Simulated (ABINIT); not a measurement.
The system is TaNbCN.

```
Ta Nb N C
1.0
     1.58245    0.91363    5.19178
    -1.58245    0.91363    5.19178
     0.00000   -1.82726    5.19178
Ta Nb N C
1 1 1 1
Direct
  0.25590 0.25590 0.25590
  0.74245 0.74245 0.74245
  0.50393 0.50393 0.50393
  0.99772 0.99772 0.99772
```

The cell comes from a database or a generator and needn't be the stable form of this composition.

- Program: ABINIT 10.8.3 (patched build)
- Task: relaxation of cell and atoms
- Functional: PBEsol
- Potentials or basis: PseudoDojo NC SR PBEsol v0.4.1 standard
- Cutoff: 1143 eV
- k mesh: 6 × 6 × 6
- Occupations: fermi-dirac, width 0.05 eV
- Spin: no spin polarisation

At the start: pressure -10.9 GPa; volume 11.26 Å³/atom.

Problem. Where does the relaxation end?

Solution. Over 8 steps the energy falls by 15.9 meV/atom and the volume is 10.83 Å³/atom (-3.8 %); space group R3m (No. 160, to 0.05 Å).

Step by step:
```csv
step,energy change (eV),largest force (eV/Å),pressure (GPa),volume (Å³)
1,0.0000,0.0961,-10.90,45.04
2,-0.0562,0.3429,-0.71,43.55
3,-0.0591,0.2937,0.14,43.41
4,-0.0629,0.0810,0.67,43.26
5,-0.0633,0.0506,0.20,43.30
6,-0.0633,0.0350,-0.06,43.33
7,-0.0634,0.0258,-0.12,43.34
8,-0.0634,0.0116,-0.08,43.33
```

Final structure:
```yaml
crystal:
  lattice:
    - [1.55952, 0.90039, 5.14345]
    - [-1.55952, 0.90039, 5.14345]
    - [0.00000, -1.80077, 5.14345]
  atoms:
    - { symbol: Ta, position: [0.25499, 0.25499, 0.25499] }
    - { symbol: Nb, position: [0.74373, 0.74373, 0.74373] }
    - { symbol: N, position: [0.50317, 0.50317, 0.50317] }
    - { symbol: C, position: [0.99810, 0.99810, 0.99810] }
```

Caveat: the k mesh is coarse (spacing up to 0.39 Å⁻¹), so the values aren't converged.

Time and hardware: the PBEsol cell relaxation behind this (4 atoms in its input) took 13 min of wall time on 4 MPI ranks of Arm Neoverse V1. Command: `mpirun --bind-to none -np 4 abinit run.abi > log 2>&1`. The host was shared with other jobs, which can slow a run.
